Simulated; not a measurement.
# TiO2: Cl on a O site

What does Cl on a O site do to the electrons of TiO2 (Imma host)? The defect is relaxed in a supercell and its densities are compared with the perfect crystal's.

Program: an electronic-structure code. Level of theory: DFT PBE, scalar-relativistic, plane waves, PAW. These are calculated values, not measurements.

### Step 1. Starting point

The structure is orthorhombic, space group Imma (No. 74). Conventional cell: a = 5.946 Å, b = 6.575 Å, c = 6.575 Å, α = 90.00°, β = 90.00°, γ = 90.00°. Ti (site symmetry mm2) has 6 O at 1.94 to 2.00 Å in its first shell of neighbours. Ti (site symmetry 2/m) is surrounded by 6 O at 1.96 to 2.00 Å. O (site symmetry m) is surrounded by 3 Ti at 1.94 to 2.00 Å. O (site symmetry m) has 3 Ti at 1.96 to 2.00 Å in its first shell of neighbours.

Structure file:

```
CELL_PARAMETERS angstrom
0.00000 0.00000 6.57480
5.94632 -6.57474 0.00000
5.94632 6.57474 0.00000
ATOMIC_POSITIONS crystal
Ti 0.75476 0.62500 0.37500
Ti 0.25475 0.62500 0.87500
Ti 0.25476 0.12500 0.37500
Ti 0.75476 0.12500 0.87500
Ti 0.24524 0.87500 0.12500
Ti 0.74524 0.87500 0.62500
Ti 0.74525 0.37500 0.12500
Ti 0.24524 0.37500 0.62500
Ti 0.75000 0.00000 0.25000
Ti 0.25000 0.00000 0.75000
Ti 0.25000 0.50000 0.25000
Ti 0.75000 0.50000 0.75000
Ti 0.25000 0.25000 0.00000
Ti 0.75000 0.25000 0.50000
Ti 0.75000 0.75000 0.00000
Ti 0.25000 0.75000 0.50000
O 0.05492 0.99993 0.24993
O 0.55492 0.99993 0.74993
O 0.55492 0.49993 0.24993
O 0.05492 0.49993 0.74993
O 0.75038 0.02745 0.47255
O 0.25038 0.02745 0.97255
O 0.25038 0.52745 0.47255
O 0.75038 0.52745 0.97255
O 0.05492 0.75007 0.00007
O 0.55492 0.75007 0.50007
O 0.55492 0.25007 0.00007
O 0.05492 0.25007 0.50007
O 0.75038 0.22255 0.27745
O 0.25038 0.22255 0.77745
O 0.25038 0.72255 0.27745
O 0.75038 0.72255 0.77745
O 0.24962 0.27745 0.22255
O 0.74962 0.27745 0.72255
O 0.74962 0.77745 0.22255
O 0.24962 0.77745 0.72255
O 0.24962 0.47255 0.02745
O 0.74962 0.47255 0.52745
O 0.74962 0.97255 0.02745
O 0.24962 0.97255 0.52745
O 0.94508 0.74993 0.49993
O 0.44508 0.74993 0.99993
O 0.44508 0.24993 0.49993
O 0.94508 0.24993 0.99993
O 0.94508 0.50007 0.25007
O 0.44508 0.50007 0.75007
O 0.44508 0.00007 0.25007
O 0.94508 0.00007 0.75007
```

The runs take a perfect supercell of 48 atoms; the defect goes to fractional position (0.055, 1.000, 0.250).

### Step 2. The perfect supercell

input.yaml

```yaml
crystal:
  lattice:
    - [0.0, 0.0, 6.574804]
    - [5.94632, -6.574738, 0.0]
    - [5.94632, 6.574738, 0.0]
  atoms:
    - { symbol: Ti, position: [0.754755, 0.625, 0.375] }
    - { symbol: Ti, position: [0.254755, 0.625, 0.875] }
    - { symbol: Ti, position: [0.254755, 0.125, 0.375] }
    - { symbol: Ti, position: [0.754755, 0.125, 0.875] }
    - { symbol: Ti, position: [0.245245, 0.875, 0.125] }
    - { symbol: Ti, position: [0.745245, 0.875, 0.625] }
    - { symbol: Ti, position: [0.745245, 0.375, 0.125] }
    - { symbol: Ti, position: [0.245245, 0.375, 0.625] }
    - { symbol: Ti, position: [0.75, 0.0, 0.25] }
    - { symbol: Ti, position: [0.25, 0.0, 0.75] }
    - { symbol: Ti, position: [0.25, 0.5, 0.25] }
    - { symbol: Ti, position: [0.75, 0.5, 0.75] }
    - { symbol: Ti, position: [0.25, 0.25, 0.0] }
    - { symbol: Ti, position: [0.75, 0.25, 0.5] }
    - { symbol: Ti, position: [0.75, 0.75, 0.0] }
    - { symbol: Ti, position: [0.25, 0.75, 0.5] }
    - { symbol: O, position: [0.054918, 0.999926, 0.249926] }
    - { symbol: O, position: [0.554918, 0.999926, 0.749926] }
    - { symbol: O, position: [0.554918, 0.499926, 0.249926] }
    - { symbol: O, position: [0.054918, 0.499926, 0.749926] }
    - { symbol: O, position: [0.750384, 0.02745, 0.47255] }
    - { symbol: O, position: [0.250384, 0.02745, 0.97255] }
    - { symbol: O, position: [0.250384, 0.52745, 0.47255] }
    - { symbol: O, position: [0.750384, 0.52745, 0.97255] }
    - { symbol: O, position: [0.054919, 0.750074, 7.4e-05] }
    - { symbol: O, position: [0.554919, 0.750074, 0.500074] }
    - { symbol: O, position: [0.55492, 0.250074, 7.4e-05] }
    - { symbol: O, position: [0.05492, 0.250074, 0.500074] }
    - { symbol: O, position: [0.750383, 0.22255, 0.27745] }
    - { symbol: O, position: [0.250383, 0.22255, 0.77745] }
    - { symbol: O, position: [0.250382, 0.72255, 0.27745] }
    - { symbol: O, position: [0.750382, 0.72255, 0.77745] }
    - { symbol: O, position: [0.249617, 0.27745, 0.22255] }
    - { symbol: O, position: [0.749617, 0.27745, 0.72255] }
    - { symbol: O, position: [0.749618, 0.77745, 0.22255] }
    - { symbol: O, position: [0.249618, 0.77745, 0.72255] }
    - { symbol: O, position: [0.249616, 0.47255, 0.02745] }
    - { symbol: O, position: [0.749616, 0.47255, 0.52745] }
    - { symbol: O, position: [0.749616, 0.97255, 0.02745] }
    - { symbol: O, position: [0.249616, 0.97255, 0.52745] }
    - { symbol: O, position: [0.94508, 0.749926, 0.499926] }
    - { symbol: O, position: [0.44508, 0.749926, 0.999926] }
    - { symbol: O, position: [0.445081, 0.249926, 0.499926] }
    - { symbol: O, position: [0.945081, 0.249926, 0.999926] }
    - { symbol: O, position: [0.945081, 0.500074, 0.250074] }
    - { symbol: O, position: [0.445081, 0.500074, 0.750074] }
    - { symbol: O, position: [0.445082, 7.5e-05, 0.250074] }
    - { symbol: O, position: [0.945082, 7.5e-05, 0.750074] }
basis:
  ecutwfc: 420
  fft_grid_basis: typed
kpoints:
  mp_grid: { grid: [2, 2, 2] }
hamiltonian:
  xc: pbe
  pseudopotentials: { kind: paw }
scf:
  occupations: { method: gaussian, width: 0.05 }
output:
  forces: true
  stress: false
  eigenvalues: true
  bader: false
  write_density: true
  volumetric_format: npy
```

Run with:

```bash
> dft run input.yaml --threads 4 --pin off --max-ram 10240MiB --backend cpu --events-out ev --progress --plain --runs-dir out
```

The log of the run, cut to the lines that bear on the results:

```text
Warning: the atoms were moved onto the symmetric positions of the space group found under crystal.symmetry.tolerance 1.0e-5 (fractional; no operation is sought that the atoms, as they stand in a round, miss by more than twice it, and no atom is moved by as much as it), and the run uses [...]
Warning: RAYON_NUM_THREADS=4 ignored (pool sized by the plan → 4); use --threads N
[...]
Pseudopotentials: kind: paw
Pseudopotential: Ti, paw, valence charge 12, recommended cutoff 420 eV (normal), Ti.paw
Pseudopotential: O, paw, valence charge 6, recommended cutoff 420 eV (normal), O.paw
Functional definition: PBE
[...]
Crystal: 48 atoms, lattice volume = 514.090 Å³
Basis set: ecut = 420 eV, 10071 PW (Γ), exchange–correlation on 90×120×120 points (8 copies of the dense FFT grid, shifted against one another)
[...]
SCF iter   1: F=—  HF=-58218.279503 eV  |F-HF|=—  |Δ(HF+E_count)|=         —  Δρ=2.01e-3  dr2=1.02e-2  ethr=1.77e-3  ⟨swp⟩=4.5  Hψ=5389  notcnv=0  defer=1
[...]
SCF iter   8: F=-58218.292421 eV  HF=-58218.292421 eV  |F-HF|=2.55e-8  |Δ(HF+E_count)|=   5.67e-7  Δρ=4.15e-6  dr2=8.90e-8  ethr=2.60e-11  ⟨swp⟩=6.5  Hψ=5436  notcnv=0
[...]
SCF converged after 8 iterations
Free energy (F): -58218.292421 eV
[...]
E sigma→0 (E₀):  -58218.292421 eV
Fermi energy:    9.609309 eV
[...]
--- Forces (eV/Å), atoms counted from 1 ---
  atom   1  Ti     0.00000000    -0.00000000    -0.00134513
  atom   2  Ti     0.00000000    -0.00000000    -0.00134513
  atom   3  Ti     0.00000000     0.00000000    -0.00134513
  atom   4  Ti     0.00000000    -0.00000000    -0.00134513
  atom   5  Ti     0.00000000    -0.00000000     0.00134513
  atom   6  Ti     0.00000000    -0.00000000     0.00134513
  atom   7  Ti     0.00000000    -0.00000000     0.00134513
  atom   8  Ti     0.00000000     0.00000000     0.00134513
[...]
--- Band table (eV; the first three rows and the last of 6) ---
[...]
```

Wall time 16 s (4 threads of Arm Neoverse V2, shared host); peak memory 2.7 GiB.

### Step 3. Relaxing the defect cell

Atoms within 3.2 Å of the site are nudged at random by about 0.03 Å, and the nearest get small starting moments, so that symmetry and spin can break.

input.yaml

```yaml
crystal:
  lattice:
    - [0.0, 0.0, 6.574804]
    - [5.94632, -6.574738, 0.0]
    - [5.94632, 6.574738, 0.0]
  atoms:
    - { symbol: Ti, position: [0.754755, 0.625, 0.375] }
    - { symbol: Ti, position: [0.254755, 0.625, 0.875] }
    - { symbol: Ti, position: [0.2542369748, 0.1209659897, 0.3739099124], spin: 0.5 }
    - { symbol: Ti, position: [0.754755, 0.125, 0.875] }
    - { symbol: Ti, position: [0.2457448648, 0.8766214899, 0.1227659592], spin: 0.5 }
    - { symbol: Ti, position: [0.745245, 0.875, 0.625] }
    - { symbol: Ti, position: [0.745245, 0.375, 0.125] }
    - { symbol: Ti, position: [0.245245, 0.375, 0.625] }
    - { symbol: Ti, position: [0.7472893777, -0.0009060225, 0.2535260985], spin: 0.5 }
    - { symbol: Ti, position: [0.25, 0.0, 0.75] }
    - { symbol: Ti, position: [0.25, 0.5, 0.25] }
    - { symbol: Ti, position: [0.75, 0.5, 0.75] }
    - { symbol: Ti, position: [0.25, 0.25, 0.0] }
    - { symbol: Ti, position: [0.75, 0.25, 0.5] }
    - { symbol: Ti, position: [0.75, 0.75, 0.0] }
    - { symbol: Ti, position: [0.25, 0.75, 0.5] }
    - { symbol: Cl, position: [0.0573905095, 0.9974353749, 0.249022917], spin: 0.5 }
    - { symbol: O, position: [0.554918, 0.999926, 0.749926] }
    - { symbol: O, position: [0.554918, 0.499926, 0.249926] }
    - { symbol: O, position: [0.054918, 0.499926, 0.749926] }
    - { symbol: O, position: [0.7599323627, 0.0269898, 0.4690361863] }
    - { symbol: O, position: [0.2413749357, 0.0275846033, 0.9708278284] }
    - { symbol: O, position: [0.250384, 0.52745, 0.47255] }
    - { symbol: O, position: [0.750384, 0.52745, 0.97255] }
    - { symbol: O, position: [0.0674433902, 0.74754265, -0.0015218164] }
    - { symbol: O, position: [0.554919, 0.750074, 0.500074] }
    - { symbol: O, position: [0.55492, 0.250074, 7.4e-05] }
    - { symbol: O, position: [0.0598995141, 0.2530263998, 0.5082613468] }
    - { symbol: O, position: [0.7389184472, 0.2216923598, 0.2721109508] }
    - { symbol: O, position: [0.250383, 0.22255, 0.77745] }
    - { symbol: O, position: [0.2524248411, 0.7248456648, 0.2764969287] }
    - { symbol: O, position: [0.750382, 0.72255, 0.77745] }
    - { symbol: O, position: [0.2421175218, 0.2830326617, 0.2247676963] }
    - { symbol: O, position: [0.749617, 0.27745, 0.72255] }
    - { symbol: O, position: [0.7487707666, 0.7827688525, 0.2251098238] }
    - { symbol: O, position: [0.249618, 0.77745, 0.72255] }
    - { symbol: O, position: [0.249616, 0.47255, 0.02745] }
    - { symbol: O, position: [0.749616, 0.47255, 0.52745] }
    - { symbol: O, position: [0.7500935943, 0.9723625378, 0.0235003165] }
    - { symbol: O, position: [0.2461228613, 0.9648065456, 0.5275015909] }
    - { symbol: O, position: [0.94508, 0.749926, 0.499926] }
    - { symbol: O, position: [0.44508, 0.749926, 0.999926] }
    - { symbol: O, position: [0.445081, 0.249926, 0.499926] }
    - { symbol: O, position: [0.945081, 0.249926, 0.999926] }
    - { symbol: O, position: [0.945081, 0.500074, 0.250074] }
    - { symbol: O, position: [0.445081, 0.500074, 0.750074] }
    - { symbol: O, position: [0.4478717907, -0.0018430736, 0.2480423388] }
    - { symbol: O, position: [0.945082, 7.5e-05, 0.750074] }
magnetization:
  spin_polarized: true
basis:
  ecutwfc: 420
  fft_grid_basis: typed
kpoints:
  mp_grid: { grid: [2, 2, 2] }
hamiltonian:
  xc: pbe
  pseudopotentials: { kind: paw }
scf:
  occupations: { method: gaussian, width: 0.05 }
output:
  forces: true
  stress: false
  eigenvalues: false
  bader: false
  write_density: false
  volumetric_format: npy
  populations: true
relax:
  adjacent_minimum: "off"
  max_steps: 30
  f_tol: 0.05
```

Run with:

```bash
> dft run input.yaml --threads 4 --pin off --max-ram 10240MiB --backend cpu --events-out ev --progress --plain --runs-dir out
```

The log of the run:

```text
settings of this run that can trade accuracy for cost: output.eigenvalues: false. Do not mix this run's numbers with those of runs without the same settings; the input reference describes each key
Warning: RAYON_NUM_THREADS=4 ignored (pool sized by the plan → 4); use --threads N
Engine: dft, aarch64-unknown-linux-gnu
[... 2 set-up lines as earlier in the session ...]
Pseudopotential: Cl, paw, valence charge 7, recommended cutoff 420 eV (normal), Cl.paw
[... 2 set-up lines as earlier in the session ...]
  parameter kappa = 0.804
  parameter beta = 0.06672455060314922
  exchange = pbe_x(kappa = kappa, mu = beta*pi^2/3)
  correlation = pbe_c(beta = beta)
Crystal: 48 atoms, lattice volume = 514.090 Å³
Basis set: ecut = 420 eV, 10071 PW (Γ), exchange–correlation on 90×120×120 points (8 copies of the dense FFT grid, shifted against one another)
Bands: 242, of which v1, the nominal top of the filled ones, is band 193 counted from 1 (192 counted from 0)
Symmetry: 1 space group operations
Space group: P1 (ITA 1), of the structure as read, at distance tolerance 8.0e-5 Å
Magnetic group: BNS 1.1 (UNI 1), of the structure as read, at distance tolerance 8.0e-5 Å
k-points: 8
Non-local potential: Ti, projectors of the file, l = 0: 3, l = 1: 2, l = 2: 3, l = 3: 1
Non-local potential: Cl, projectors of the file, l = 0: 2, l = 1: 2, l = 2: 2
Non-local potential: O, projectors of the file, l = 0: 2, l = 1: 2, l = 2: 1
PAW form: soft (Blöchl's): semilocal exchange-correlation on the pseudo side does not see the compensation charge
PAW one-centre angular grid: Ti, 590 points (default); XC on 64 Gauss nodes
PAW one-centre angular grid: Cl, 110 points (default); XC on 64 Gauss nodes
PAW one-centre angular grid: O, 110 points (default); XC on 64 Gauss nodes
Initial density: superposition of atomic densities (chi_scale 0.1, normalization cell, long waves kept (reshape's long-wave potential 0.24 eV rms))
Starting moments: Σ|m| = 2 μB on 4 of 48 sites
Initial wavefunctions: pseudopotential atomic-orbital guess
Functional: x = pbe(κ = 0.804, μ = 0.2195149727645171), c = pbe(β = 0.06672455060314922)
SCF iter   1: F=—  HF=-58724.900068 eV  |F-HF|=—  |Δ(HF+E_count)|=         —  Δρ=3.24e-2 (↑3.07e-2 ↓3.24e-2)  dr2=2.02e1  dr2_m=1.26e-1  M=0.855 μB ∫|m|=1.188 μB  β_m=0.30  ethr=3.10e-3  ⟨swp⟩=4.8  Hψ=13832  notcnv=0  defer=47
Mixer restart at iter 1: flushing history
preconditioner: auto → Resta (q_TF=auto, 2.600 Å⁻¹)  ε∞=8.4  [insulator: Δε(μ)=0.094 eV  Ē_g=9.681 eV  σ=0.050 eV  W_gap=0.64  n_scr=156 (ndim 8)  ℏωp=26.3 eV  f_vac=0.000  D(μ)=4.59/eV (n_scr^D=18)  ε∞_Penn≈8.4]
spin=Collinear: Resta preconditioning applied to the charge; magnetization (m = ρ↑ − ρ↓) channel mixes plain (no charge-response kernel on spin).
SCF iter   2: F=—  HF=-58723.549077 eV  |F-HF|=—  |Δ(HF+E_count)|=    1.35e0  Δρ=2.13e-2 (↑1.98e-2 ↓2.13e-2)  dr2=7.79e0  dr2_m=7.52e-2  M=0.801 μB ∫|m|=1.135 μB  β_m=0.45  ethr=3.10e-3  ⟨swp⟩=3.0  Hψ=6562  notcnv=0  defer=681
SCF iter   3: F=—  HF=-58724.369323 eV  |F-HF|=—  |Δ(HF+E_count)|=   8.20e-1  Δρ=1.15e-2 (↑1.07e-2 ↓1.15e-2)  dr2=2.76e0  dr2_m=2.38e-2  M=0.638 μB ∫|m|=0.932 μB  β_m=0.54  ethr=2.02e-3  ⟨swp⟩=2.0  Hψ=5519  notcnv=0  defer=681
SCF iter   4: F=—  HF=-58724.418585 eV  |F-HF|=—  |Δ(HF+E_count)|=   4.93e-2  Δρ=3.58e-3 (↑3.58e-3 ↓3.14e-3)  dr2=2.25e-1  dr2_m=3.85e-3  M=0.508 μB ∫|m|=0.722 μB  β_m=0.63  ethr=7.16e-4  ⟨swp⟩=2.1  Hψ=6540  notcnv=0  defer=684
SCF iter   5: F=—  HF=-58724.527406 eV  |F-HF|=—  |Δ(HF+E_count)|=         —  Δρ=1.96e-3 (↑1.96e-3 ↓1.96e-3)  dr2=5.74e-2  dr2_m=4.77e-3  M=0.384 μB ∫|m|=0.529 μB  β_m=0.63  ethr=5.85e-5  ⟨swp⟩=2.0  Hψ=6630  notcnv=0  defer=684
Mixer restart at iter 5: flushing history
[... 114 lines left out ...]
    - { symbol: O, position: [0.5560464561729348, 0.50470543219288, 0.24922423952591533] }
    - { symbol: O, position: [0.04992752984183185, 0.5000763225207416, 0.7495972022059321] }
    - { symbol: O, position: [0.7392634869543893, 0.028206468959892095, 0.47194756789991765] }
    - { symbol: O, position: [0.2672591453430367, 0.025489112367792888, 0.9664606992920937] }
    - { symbol: O, position: [0.2481017189797097, 0.5302372441299839, 0.4725024778830926] }
    - { symbol: O, position: [0.7557574650283849, 0.5277505267384746, 0.9725969470983626] }
    - { symbol: O, position: [0.05877396008302405, 0.7518671201046955, -0.0007495135499455685] }
    - { symbol: O, position: [0.5560117132273986, 0.7492425861998214, 0.5005156440141735] }
    - { symbol: O, position: [0.5572223130333482, 0.25367171187466964, -0.004039832715545172] }
    - { symbol: O, position: [0.05879193764834529, 0.2505243968434302, 0.4977809196734997] }
    - { symbol: O, position: [0.7293882840417093, 0.2272841937832834, 0.2806508467825876] }
    - { symbol: O, position: [0.24703039533521856, 0.2241433754507946, 0.7779624050709022] }
    - { symbol: O, position: [0.2545572176335001, 0.7255044539986912, 0.274812213087414] }
    - { symbol: O, position: [0.7539777139265921, 0.7224618200179261, 0.7763727974375415] }
    - { symbol: O, position: [0.2673143896942983, 0.2832714768442367, 0.22413895358165112] }
    - { symbol: O, position: [0.7557644486585661, 0.2771752861144603, 0.7219609112361097] }
    - { symbol: O, position: [0.7392388012097375, 0.7778573530252962, 0.22154935529690045] }
    - { symbol: O, position: [0.2479899164036538, 0.777185759100139, 0.7194902622291064] }
    - { symbol: O, position: [0.2470557852684451, 0.4717130526301421, 0.025553528713077533] }
    - { symbol: O, position: [0.7539464467024235, 0.47341407216603365, 0.5272804072575983] }
    - { symbol: O, position: [0.7293912338973731, 0.9690900874066251, 0.022405558137606363] }
    - { symbol: O, position: [0.2545035374284574, 0.9748479204715527, 0.5241326495506987] }
    - { symbol: O, position: [0.9464938037373408, 0.7537657988048303, 0.4958433856932314] }
    - { symbol: O, position: [0.4547767035097465, 0.7383750615782613, 0.989383265034821] }
    - { symbol: O, position: [0.4547686906259079, 0.26029974626503616, 0.5112827050447067] }
    - { symbol: O, position: [0.9456301606293916, 0.245537938155168, 1.004173049243874] }
    - { symbol: O, position: [0.9466167475834056, 0.4990877759059118, 0.2504407799024244] }
    - { symbol: O, position: [0.44843734308076993, 0.4998288985508553, 0.7498895906908966] }
    - { symbol: O, position: [0.42456172434788714, 0.0012588239465877171, 0.2484613827692114] }
    - { symbol: O, position: [0.9464832315201138, -0.0007185992019274612, 0.7505189774100183] }
--- Löwdin populations: 48 sites ---
  site symbol       q [e]    m [muB]
     0     Ti     10.6387    -0.0005
     1     Ti     10.6852    -0.1054
     2     Ti     10.7389    -0.0271
     3     Ti     10.6344    -0.0013
     4     Ti     10.7389    -0.0273
     5     Ti     10.6388    -0.0006
     6     Ti     10.6343    -0.0013
     7     Ti     10.6852    -0.1051
     8     Ti     10.7506    -0.0053
     9     Ti     10.6420    -0.0029
    10     Ti     10.6415    -0.0029
    11     Ti     10.6411    -0.0294
    12     Ti     10.6349    -0.0041
    13     Ti     10.6382    -0.0175
    14     Ti     10.6382    -0.0176
    15     Ti     10.6343    -0.0027
    16     Cl      7.1436     0.0001
    17      O      6.6405     0.0002
    18      O      6.6412     0.0002
    19      O      6.6211     0.0047
    20      O      6.6512    -0.0000
    21      O      6.6394     0.0005
    22      O      6.6576     0.0015
    23      O      6.6434     0.0013
    24      O      6.6303     0.0032
    25      O      6.6524     0.0001
    26      O      6.6424     0.0002
    27      O      6.6304     0.0032
    28      O      6.6619     0.0004
    29      O      6.6526     0.0015
    30      O      6.6590     0.0009
    31      O      6.6425     0.0009
    32      O      6.6395     0.0005
    33      O      6.6435     0.0013
    34      O      6.6514    -0.0001
    35      O      6.6576     0.0015
    36      O      6.6524     0.0015
    37      O      6.6423     0.0009
    38      O      6.6616     0.0004
    39      O      6.6589     0.0009
    40      O      6.6541     0.0002
    41      O      6.6040     0.0026
    42      O      6.6041     0.0025
    43      O      6.6573     0.0002
    44      O      6.6597     0.0002
    45      O      6.6173     0.0061
    46      O      6.6266    -0.0000
    47      O      6.6601     0.0002
  spilling = 0.003338 (of n_electrons = 385.000000)
settings of this run that can trade accuracy for cost: output.eigenvalues: false. Do not mix this run's numbers with those of runs without the same settings; the input reference describes each key
```

Run time: 15 min. Hardware: 4 threads of Arm Neoverse V2, shared host; peak memory 3.5 GiB.

```csv
step,energy from step 1 (eV),largest force component (eV/Å)
1,0.000,8.106
2,-3.542,2.926
3,-4.440,1.269
4,-4.643,0.441
5,-4.662,0.744
6,-4.703,0.202
7,-4.705,0.291
8,-4.770,0.116
9,-4.776,0.093
10,-4.779,0.023
```

[end of part 1 of 3]
